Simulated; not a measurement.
# Zn5CdS6: a closer look at a trial structure

This session takes a relaxed cell of Zn5CdS6 and sets out to compute bands, density of states and charges, tighten the relaxation and test it by its phonons.

Computed with an electronic-structure code (DFT PBE, scalar-relativistic, plane waves, PAW, unless a step's input says otherwise).

1 further run of the same task is left out (it didn't finish). Runs told in other sessions of the task aren't counted.

## 1. The system as given

Symmetry: P3m1, No. 156, trigonal system. The conventional cell has a = 3.897 Å, b = 3.897 Å, c = 19.229 Å, α = 90.00°, β = 90.00°, γ = 120.00°. Zn (site symmetry 3m) is surrounded by 4 S at 2.34 to 2.38 Å. Zn (site symmetry 3m) has 4 S at 2.35 to 2.38 Å in its first shell of neighbours. Cd (site symmetry 3m) is surrounded by 4 S at 2.50 to 2.55 Å. S (site symmetry 3m) is surrounded by 1 Zn at 2.34 Å and 3 Cd at 2.50 Å. S (site symmetry 3m) has 3 Zn at 2.38 Å and 1 Cd at 2.55 Å in its first shell of neighbours. Only part of the 12 independent sites is listed.

Coordinates:

```xyz
12
Lattice="3.8966 0.0000 0.0000 -1.9483 3.3746 0.0000 0.0000 0.0000 19.2285" Properties=species:S:1:pos:R:3 pbc="T T T"
Zn    0.0000    0.0000    0.1706
Zn    1.9483    1.1249   12.6504
Zn    0.0000    0.0000    9.5295
Zn    0.0000    2.2497    6.4086
Zn    1.9483    1.1249    3.2872
Cd    0.0000    2.2497   15.9687
S     0.0000    0.0000   17.0547
S     0.0000    2.2497   13.4215
S     1.9483    1.1249   10.2960
S     0.0000    0.0000    7.1753
S     0.0000    2.2497    4.0544
S     1.9483    1.1249    0.9328
```

It is the end of an earlier relaxation with the same method, from a generated guess; it needn't be the stable form of this composition. At a tolerance of 0.02 Å it has space group P3m1 (No. 156); it has 21.07 Å³/atom, an uncorrected energy of -0.78 eV/atom over the elements.

## 2. Bands, states and charges

Contents of input.yaml:

```yaml
crystal:
  lattice:
    - [3.8966467503, 0.0, 0.0]
    - [-1.9483233752, 3.3745950754, 0.0]
    - [0.0, 0.0, 19.2285110537]
  atoms:
    - { symbol: Zn, position: [0.0, 0.0, 0.008870666] }
    - { symbol: Zn, position: [0.6666666667, 0.3333333333, 0.6578969578] }
    - { symbol: Zn, position: [0.0, 0.0, 0.495594546] }
    - { symbol: Zn, position: [0.3333333333, 0.6666666667, 0.3332873536] }
    - { symbol: Zn, position: [0.6666666667, 0.3333333333, 0.1709536512] }
    - { symbol: Cd, position: [0.3333333333, 0.6666666667, 0.830471769] }
    - { symbol: S, position: [0.0, 0.0, 0.8869467851] }
    - { symbol: S, position: [0.3333333333, 0.6666666667, 0.6979999427] }
    - { symbol: S, position: [0.6666666667, 0.3333333333, 0.5354545038] }
    - { symbol: S, position: [0.0, 0.0, 0.3731581238] }
    - { symbol: S, position: [0.3333333333, 0.6666666667, 0.2108536073] }
    - { symbol: S, position: [0.6666666667, 0.3333333333, 0.0485120936] }
basis:
  ecutwfc: 420
kpoints:
  mp_grid: { grid: [12, 12, 2] }
  band_path:
    path:
      - [[0.0, 0.0, 0.0], [0.5, 0.0, 0.0], [0.33333333, 0.33333333, 0.0], [0.0, 0.0, 0.0], [0.0, 0.0, 0.5], [0.5, 0.0, 0.5], [0.33333333, 0.33333333, 0.5], [0.0, 0.0, 0.5]]
      - [[0.5, 0.0, 0.5], [0.5, 0.0, 0.0]]
      - [[0.33333333, 0.33333333, 0.5], [0.33333333, 0.33333333, 0.0]]
    npoints: 10
hamiltonian:
  xc: pbe
scf:
  occupations: { method: gaussian, width: 0.02 }
  n_extra_bands: 30
output:
  forces: true
  stress: true
  eigenvalues: true
  populations: true
  dos: { projected: true, de: 0.02, nscf_kmesh: { grid: [18, 18, 3] } }
  bader: false
  write_density: true
  write_potential: true
  elf: true
  volumetric_format: npy
```

Command:

```bash
$ dft run input.yaml --threads 4 --pin off --max-ram 8192MiB --backend cpu --events-out ev --progress --plain --runs-dir out
```

The program printed:

```text
Warning: RAYON_NUM_THREADS=4 ignored (pool sized by the plan → 4); use --threads N
scf.n_extra_bands = 30 over 58 filled bands (N_el = 116.0): the run solves 88 bands
Engine: dft, x86_64-unknown-linux-gnu
Pseudopotentials: kind: paw
Pseudopotential: Zn, paw, valence charge 12, recommended cutoff 420 eV (normal), Zn.paw
Pseudopotential: Cd, paw, valence charge 20, recommended cutoff 420 eV (normal), Cd.paw
Pseudopotential: S, paw, valence charge 6, recommended cutoff 420 eV (normal), S.paw
Functional definition: PBE
  parameter kappa = 0.804
  parameter beta = 0.06672455060314922
  exchange = pbe_x(kappa = kappa, mu = beta*pi^2/3)
  correlation = pbe_c(beta = beta)
Crystal: 12 atoms, lattice volume = 252.847 Å³
Basis set: ecut = 420 eV, 5021 PW (Γ), exchange–correlation on 54×54×270 points (8 copies of the dense FFT grid, shifted against one another)
Bands: 88, of which v1, the nominal top of the filled ones, is band 58 counted from 1 (57 counted from 0)
Symmetry: 6 space group operations
Space group: P3m1 (ITA 156), of the structure as read, at distance tolerance 6.3e-5 Å
k-points: 38 of 288 (time reversal used)
Non-local potential: Zn, projectors of the file, l = 0: 2, l = 1: 2, l = 2: 3, l = 3: 1
Non-local potential: Cd, projectors of the file, l = 0: 3, l = 1: 2, l = 2: 2, l = 3: 1
Non-local potential: S, projectors of the file, l = 0: 2, l = 1: 2, l = 2: 2
PAW form: soft (Blöchl's): semilocal exchange-correlation on the pseudo side does not see the compensation charge
PAW one-centre angular grid: Zn, 590 points (default); XC on 64 Gauss nodes
PAW one-centre angular grid: Cd, 590 points (default); XC on 64 Gauss nodes
PAW one-centre angular grid: S, 110 points (default); XC on 64 Gauss nodes
Initial density: superposition of atomic densities (neutral atoms: chi_scale 0, normalization atom), corrected by the library's trained network
Initial wavefunctions: pseudopotential atomic-orbital guess
Functional: x = pbe(κ = 0.804, μ = 0.2195149727645171), c = pbe(β = 0.06672455060314922)
SCF iter   1: F=—  HF=-30271.303527 eV  |F-HF|=—  |Δ(HF+E_count)|=         —  Δρ=7.08e-4  dr2=5.59e-3  ethr=1.77e-3  ⟨swp⟩=6.3  Hψ=14268  notcnv=0  defer=280
preconditioner: auto → Resta (q_TF=auto, 2.396 Å⁻¹)  ε∞=4.5  [insulator: Δε(μ)=1.472 eV  Ē_g=12.919 eV  σ=0.020 eV  W_gap=1.00  n_scr=68 (ndim 8)  ℏωp=24.3 eV  f_vac=0.048  D(μ)=0.00/eV (n_scr^D=0)  ε∞_Penn≈4.5]
SCF iter   2: F=—  HF=-30271.304038 eV  |F-HF|=—  |Δ(HF+E_count)|=   5.10e-4  Δρ=4.80e-4  dr2=9.91e-4  ethr=4.82e-6  ⟨swp⟩=2.0  Hψ=5812  notcnv=0  defer=761
SCF iter   3: F=—  HF=-30271.304151 eV  |F-HF|=—  |Δ(HF+E_count)|=   1.13e-4  Δρ=2.79e-4  dr2=1.65e-4  ethr=8.55e-7  ⟨swp⟩=2.0  Hψ=4124  notcnv=0  defer=761
SCF iter   4: F=—  HF=-30271.304097 eV  |F-HF|=—  |Δ(HF+E_count)|=   5.39e-5  Δρ=9.34e-5  dr2=3.28e-5  ethr=1.42e-7  ⟨swp⟩=2.0  Hψ=4081  notcnv=0  defer=761
SCF iter   5: F=—  HF=-30271.303863 eV  |F-HF|=—  |Δ(HF+E_count)|=   2.34e-4  Δρ=3.94e-5  dr2=6.65e-6  ethr=2.83e-8  ⟨swp⟩=2.0  Hψ=4262  notcnv=0  defer=761
SCF iter   6: F=—  HF=-30271.303867 eV  |F-HF|=—  |Δ(HF+E_count)|=   3.57e-6  Δρ=1.26e-5  dr2=5.15e-7  ethr=5.73e-9  ⟨swp⟩=2.0  Hψ=4510  notcnv=0  defer=761
SCF iter   7: F=-30271.303867 eV  HF=-30271.303867 eV  |F-HF|=1.82e-8  |Δ(HF+E_count)|=   5.26e-7  Δρ=6.80e-6  dr2=9.40e-8  ethr=8.62e-11  ⟨swp⟩=15.9  Hψ=26961  notcnv=0
SCF 1 converged in 7 iterations: F = -30271.303867 eV  dr2 = 9.40e-8
NSCF: frozen V_eff on 93 k-points
NSCF: frozen V_eff on 101 k-points
SCF converged after 7 iterations
Free energy (F): -30271.303867 eV
Harris-Foulkes:  -30271.303867 eV  (|F-HF|=1.82e-8)
Internal energy: -30271.303867 eV  (E = F + TS)
E sigma→0 (E₀):  -30271.303867 eV
Fermi energy:    6.666222 eV
--- Per-component energies (eV) ---
  E_band       = -510.635896
  E_kinetic    = 1799.542896
  E_local      = -14792.910288  (includes V_loc(G=0)·N_el)
  E_nonlocal   = 3277.480221
  E_hartree    = 6384.920295
  E_xc         = -1443.611830
  E_vxc        = -1003.830304  (∫ρ·V_xc dr)
  E_paw        = -16828.484560  (= ΣΔE_a)
  E_vpaw       = -2560.774644  (= ΣTr[D̂ρ^β])
  E_aug_tail   = -0.001728  (compensation charges beyond the density's cutoff)
  E_ewald      = -8668.238872
  E_smearing   = -0.000000  (= −TS)
  E_closure    = 0.000000  (closes the sum)
  Σ components = -30271.303867   (vs F -30271.303867, Δ=0.00e0)
--- Forces (eV/Å), atoms counted from 1 ---
  atom   1  Zn     0.00000000     0.00000000     0.00537720
  atom   2  Zn     0.00000000     0.00000000     0.00485925
  atom   3  Zn     0.00000000     0.00000000     0.00548434
  atom   4  Zn     0.00000000     0.00000000     0.00513881
  atom   5  Zn     0.00000000     0.00000000     0.00513451
  atom   6  Cd     0.00000000     0.00000000     0.00658080
  atom   7  S     -0.00000000    -0.00000000    -0.00581113
  atom   8  S     -0.00000000    -0.00000000    -0.00596044
  atom   9  S     -0.00000000    -0.00000000    -0.00504771
  atom  10  S     -0.00000000    -0.00000000    -0.00547519
  atom  11  S      0.00000000    -0.00000000    -0.00524747
  atom  12  S     -0.00000000    -0.00000000    -0.00501642
  max |Σ_I F_I| component: 1.65e-5 eV/Å
--- Stress (GPa, compression-positive) ---
       -0.003351       0.000000       0.000000
        0.000000      -0.003351       0.000000
        0.000000       0.000000       0.010258
  P = ⅓ Tr σ = 0.0012 GPa (0.012 kbar)
--- Band table (eV; the first three rows and the last of 38) ---
  k-point 0: bands = ["-95.5281", "-56.6044", "-56.6044", "-56.5938", "-7.1865", "-7.0187", "-6.8797", "-6.5939", "-6.4740", "-6.2627", "-1.8859", "-1.8859", "-1.7844", "-1.4832", "-1.4832", "-0.5572", "-0.5512", "-0.5512", "-0.5032", "-0.5032", "-0.4969", "-0.4704", "-0.4704", "-0.4301", "-0.4301", "-0.4035", "-0.3790", "-0.3790", "-0.3295", "-0.1390", "-0.1390", "-0.1055", "-0.1055", "-0.0660", "-0.0660", "-0.0262", "-0.0262", "-0.0017", "-0.0017", "0.0530", "0.6936", "1.8939", "1.9792", "4.0060", "4.0476", "4.8091", "4.8091", "4.9746", "4.9746", "5.1118", "5.1118", "5.3858", "5.3858", "5.5262", "5.5262", "5.6552", "5.8988", "5.8988", "7.4334", "8.5430", "8.6435", "8.7919", "8.8909", "9.2938", "11.5436", "12.0400", "12.0400", "12.1737", "12.2798", "12.3455", "12.3455", "12.4589", "12.4589", "12.5344", "12.5344", "12.6214", "12.6214", "13.0451", "13.4506", "13.4506", "13.5179", "14.3155", "16.4550", "16.4550", "16.5790", "16.5790", "17.0475", "17.0475"]
  k-point 1: bands = ["-95.5281", "-56.6044", "-56.6044", "-56.5938", "-7.1788", "-7.0519", "-6.8131", "-6.6757", "-6.4184", "-6.2777", "-1.8859", "-1.8859", "-1.7844", "-1.4832", "-1.4832", "-0.5563", "-0.5513", "-0.5513", "-0.5027", "-0.5027", "-0.4930", "-0.4709", "-0.4709", "-0.4435", "-0.4300", "-0.4300", "-0.3790", "-0.3790", "-0.2175", "-0.1391", "-0.1391", "-0.1055", "-0.1055", "-0.0907", "-0.0660", "-0.0660", "-0.0262", "-0.0262", "-0.0017", "-0.0017", "1.0587", "1.1708", "2.9095", "2.9672", "4.8176", "4.8176", "4.9403", "4.9403", "5.0421", "5.1054", "5.1743", "5.1743", "5.3201", "5.3201", "5.5593", "5.5593", "5.8949", "5.8949", "7.8190", "8.0253", "8.7674", "8.8549", "8.9100", "9.3067", "11.5851", "12.0749", "12.0749", "12.1592", "12.2584", "12.2584", "12.3502", "12.4877", "12.4877", "12.5583", "12.5583", "12.6202", "12.6202", "12.7545", "13.4557", "13.4557", "13.8347", "14.1980", "16.4635", "16.4635", "16.5349", "16.5349", "16.8765", "16.8765"]
  k-point 2: bands = ["-95.5281", "-56.6045", "-56.6044", "-56.5938", "-7.1443", "-6.9793", "-6.8432", "-6.5646", "-6.4477", "-6.2422", "-1.8724", "-1.8717", "-1.7717", "-1.4888", "-1.4820", "-0.5562", "-0.5491", "-0.5418", "-0.5014", "-0.4926", "-0.4881", "-0.4683", "-0.4594", "-0.4292", "-0.4191", "-0.3975", "-0.3743", "-0.3672", "-0.3228", "-0.1429", "-0.1400", "-0.1105", "-0.1049", "-0.0717", "-0.0657", "-0.0317", "-0.0263", "-0.0058", "0.0000", "0.0710", "0.7569", "1.9178", "1.9998", "3.9039", "3.9621", "4.4784", "4.6277", "4.7113", "4.8470", "4.8718", "5.0560", "5.0798", "5.2092", "5.2613", "5.4973", "5.5120", "5.6648", "5.8395", "7.8596", "8.8220", "8.9338", "9.1282", "9.2231", "9.5656", "11.4506", "11.7882", "11.9745", "12.1391", "12.1710", "12.2185", "12.3556", "12.4218", "12.5416", "12.6446", "12.6748", "12.7211", "12.8659", "12.9754", "13.2532", "13.4669", "13.5803", "14.3657", "15.6988", "15.9907", "16.4476", "16.4686", "16.7536", "16.8626"]
  k-point 37: bands = ["-95.5280", "-56.6053", "-56.6052", "-56.5936", "-6.2013", "-6.1977", "-6.1626", "-6.1223", "-6.0837", "-6.0417", "-1.8145", "-1.5510", "-1.5501", "-1.4966", "-1.1533", "-0.4368", "-0.4345", "-0.4099", "-0.3920", "-0.3591", "-0.3572", "-0.3219", "-0.2864", "-0.2807", "-0.2020", "-0.1719", "-0.1488", "-0.1285", "-0.1096", "-0.0881", "-0.0686", "-0.0637", "-0.0499", "-0.0302", "-0.0071", "0.1077", "0.1491", "0.1868", "0.2279", "0.2618", "1.1692", "1.1797", "1.2088", "1.2539", "1.2893", "1.8627", "2.7848", "2.7968", "2.8307", "2.8846", "2.9578", "3.3374", "4.0784", "4.0818", "4.0862", "4.1439", "4.1768", "4.2542", "10.1543", "10.2729", "10.3794", "10.4551", "10.4806", "10.4839", "11.5669", "11.8189", "11.8591", "11.9262", "11.9398", "12.1923", "13.0711", "13.3791", "13.5090", "13.5689", "13.6444", "13.8819", "14.7771", "14.7887", "14.9140", "15.0114", "15.1060", "15.1281", "15.8735", "15.8908", "15.9016", "15.9464", "15.9927", "16.6628"]
--- Löwdin populations: 12 sites ---
  site symbol       q [e]
     0     Zn     10.7266
     1     Zn     10.7336
     2     Zn     10.7328
     3     Zn     10.7327
     4     Zn     10.7332
     5     Cd     18.7306
     6      S      7.0905
     7      S      7.0669
     8      S      7.0734
     9      S      7.0748
    10      S      7.0750
    11      S      7.0673
  spilling = 0.010023 (of n_electrons = 116.000000)
```

Run time: 2.8 min. Hardware: 4 threads of Intel Xeon at 2.50GHz (Skylake/Cascade Lake), shared host; peak memory 1.9 GiB.

Site by site:

| atom | Löwdin electrons |
| --- | --- |
| Zn1 | 10.73 |
| Zn2 | 10.73 |
| Zn3 | 10.73 |
| Zn4 | 10.73 |
| Zn5 | 10.73 |
| Cd6 | 18.73 |
| S7 | 7.09 |
| S8 | 7.07 |
| S9 | 7.07 |
| S10 | 7.07 |
| S11 | 7.07 |
| S12 | 7.07 |

The Löwdin counts miss 1.16 of the 116 electrons, which the atomic orbitals do not span, so they are no charges.

From bands.tsv, the levels nearest the gap at the path's corners, in eV from the valence-band top:

```
point  band 55  band 56  band 57  band 58  band 59  band 60  band 61  band 62
    Γ    -0.37    -0.24     0.00     0.00     1.53     2.64     2.74     2.89
    M    -1.44    -1.25    -1.04    -0.81     2.94     3.23     3.69     3.70
    K    -1.93    -1.64    -1.63    -1.55     4.10     4.17     4.22     4.88
    Γ    -0.37    -0.24     0.00     0.00     1.53     2.64     2.74     2.89
    A    -0.34    -0.34     0.00     0.00     1.92     2.13     2.87     2.96
    L    -1.37    -1.28    -1.17    -0.83     3.18     3.37     3.39     3.50
    H    -1.81    -1.75    -1.72    -1.65     4.25     4.37     4.48     4.56
    A    -0.34    -0.34     0.00     0.00     1.92     2.13     2.87     2.96
    L    -1.37    -1.28    -1.17    -0.83     3.18     3.37     3.39     3.50
    M    -1.44    -1.25    -1.04    -0.81     2.94     3.23     3.69     3.70
    H    -1.81    -1.75    -1.72    -1.65     4.25     4.37     4.48     4.56
    K    -1.93    -1.64    -1.63    -1.55     4.10     4.17     4.22     4.88
```

Highest filled and lowest empty level along the path:

```
distance (1/Å)  highest filled (eV)  lowest empty (eV)
          0.00                 0.00               1.53
          0.37                -0.29               2.84
          0.74                -0.74               3.01
          1.04                -0.94               3.11
          1.25                -1.31               3.71
          1.47                -1.55               4.10
          1.90                -0.71               3.63
          2.33                -0.12               2.23
          2.58                 0.00               1.56
          2.64                 0.00               1.73
          2.71                 0.00               1.92
          3.08                -0.29               2.80
          3.45                -0.75               3.08
          3.75                -0.91               3.32
          3.96                -1.25               3.90
          4.18                -1.65               4.25
          4.61                -0.85               3.64
          5.04                -0.14               2.42
          5.27                -0.83               3.16
          5.33                -0.82               3.02
          5.40                -0.81               2.94
          5.45                -1.63               4.23
          5.51                -1.57               4.14
          5.58                -1.55               4.10
```

States per cell in windows of 1 eV, from dos.tsv and pdos.tsv (zero at the valence-band top):

```
from  to  total  Zn 4s  Zn 3d  Cd 4d  S 3p
  -7  -6  32.64   0.28  29.85   0.08  2.35
  -6  -5  17.70   0.20  16.70   0.08  0.48
  -5  -4   7.22   1.59   0.83   0.05  4.25
  -4  -3   3.54   0.32   0.42   0.05  2.23
  -3  -2   9.61   0.22   0.66   0.08  8.07
  -2  -1  11.22   0.10   0.72   0.11  9.78
  -1   0   4.08   0.01   0.24   0.08  3.62
   0   1   0.01   0.00   0.00   0.00  0.01
   1   2   0.04   0.02   0.00   0.00  0.00
   2   3   0.53   0.20   0.00   0.00  0.11
   3   4   5.05   1.47   0.01   0.00  0.89
   4   5   8.03   2.32   0.02   0.00  1.53
   5   6   6.83   0.94   0.01   0.00  0.79
   6   7   7.76   0.22   0.01   0.00  0.31
```

Below -7 eV lie 30 or so more states.

Density in a lattice plane of the grid's cell (edges 3.90 and 19.23 Å, at 0.667 of the third edge), which holds Zn and Cd and S.

Ten even steps from '0' (0.01 e/Å³) to '9' (13.81 e/Å³):
```
000000
000000
019100
004000
000000
000000
000000
000000
000000
000000
000000
000000
009000
001000
000000
000000
000000
000000
000000
000000
```
Columns run along the first of these edges and rows up along the second, over one cell in 6 and 20 even steps from the bottom left corner. Atoms in the plane (fractional): Zn at (0.33, 0.33), Cd at (0.33, 0.83), S at (0.33, 0.70), S at (0.33, 0.21).

ELF in the same plane.

Values, 12 rows by 6 columns:
```
0.46 0.12 0.08 0.10 0.46 0.62
0.17 0.47 0.88 0.47 0.17 0.36
0.24 0.67 0.80 0.68 0.24 0.03
0.36 0.85 0.71 0.85 0.38 0.15
0.24 0.03 0.01 0.03 0.25 0.44
0.33 0.10 0.02 0.10 0.34 0.38
0.30 0.09 0.07 0.08 0.29 0.43
0.31 0.10 0.00 0.11 0.29 0.55
0.35 0.80 0.88 0.81 0.35 0.04
0.26 0.78 0.80 0.78 0.28 0.16
0.39 0.05 0.01 0.05 0.39 0.60
0.24 0.08 0.01 0.08 0.24 0.26
```
Columns run along the first of these edges and rows up along the second, over one cell in 6 and 12 even steps from the bottom left corner. Atoms in the plane (fractional): Zn at (0.33, 0.33), Cd at (0.33, 0.83), S at (0.33, 0.70), S at (0.33, 0.21).

Both are smooth fields of the valence electrons: close to the nuclei they are not physical.

Outside the cores ELF peaks at 0.90 on the S–Zn line, 0.8 Å from S; 0.88 on the S–Cd line, 0.9 Å from S; 0.88 in the shell around S, 0.8 Å from S.

## 3. Changing settings: accuracy low

input.yaml, as its differences from that of step 2:

```diff
@@ -22,8 +22,2 @@
   mp_grid: { grid: [12, 12, 2] }
-  band_path:
-    path:
-      - [[0.0, 0.0, 0.0], [0.5, 0.0, 0.0], [0.33333333, 0.33333333, 0.0], [0.0, 0.0, 0.0], [0.0, 0.0, 0.5], [0.5, 0.0, 0.5], [0.33333333, 0.33333333, 0.5], [0.0, 0.0, 0.5]]
-      - [[0.5, 0.0, 0.5], [0.5, 0.0, 0.0]]
-      - [[0.33333333, 0.33333333, 0.5], [0.33333333, 0.33333333, 0.0]]
-    npoints: 10
 hamiltonian:
@@ -32,13 +26,6 @@
   occupations: { method: gaussian, width: 0.02 }
-  n_extra_bands: 30
 output:
   forces: true
+  eigenvalues: true
   stress: true
-  eigenvalues: true
-  populations: true
-  dos: { projected: true, de: 0.02, nscf_kmesh: { grid: [18, 18, 3] } }
-  bader: false
-  write_density: true
-  write_potential: true
-  elf: true
-  volumetric_format: npy
+accuracy: low
```

Command:

```bash
$ dft run input.yaml --threads 4 --pin off --max-ram 8192MiB --backend cpu --events-out ev --progress --plain --runs-dir out
```

The program printed, cut to the lines that bear on the results:

```text
Warning: RAYON_NUM_THREADS=4 ignored (pool sized by the plan → 4); use --threads N
[...]
[... 5 set-up lines as earlier in the session ...]
[...]
Crystal: 12 atoms, lattice volume = 252.847 Å³
[...]
  atom   5  Zn     0.00000000     0.00000000     0.00515100
  atom   6  Cd     0.00000000     0.00000000     0.00657427
  atom   7  S     -0.00000000    -0.00000000    -0.00584944
  atom   8  S     -0.00000000    -0.00000000    -0.00596607
[...]
--- Stress (GPa, compression-positive) ---
       -0.003240       0.000000       0.000000
        0.000000      -0.003240       0.000000
        0.000000       0.000000       0.010373
  P = ⅓ Tr σ = 0.0013 GPa (0.013 kbar)
--- Band table (eV; the first three rows and the last of 38) ---
[...]
```

It took 30 s on 4 threads of Intel Xeon at 2.50GHz (Skylake/Cascade Lake), shared host; peak memory 0.95 GiB.

| run | ending | energy change | pressure (GPa) | gap (eV) | force (eV/Å) | cycles | time |
| --- | --- | --- | --- | --- | --- | --- | --- |
| step 2 | converged | 0 | 0.0 | 1.53 | 0.01 | 7 | 2.8 min |
| variant | converged | 0.0 meV/atom | 0.0 | 1.53 | 0.01 | 8 | 30 s |

The changed input (accuracy level) leaves the energy the same to the digits printed.

(Part 1 of 3 ends here.)
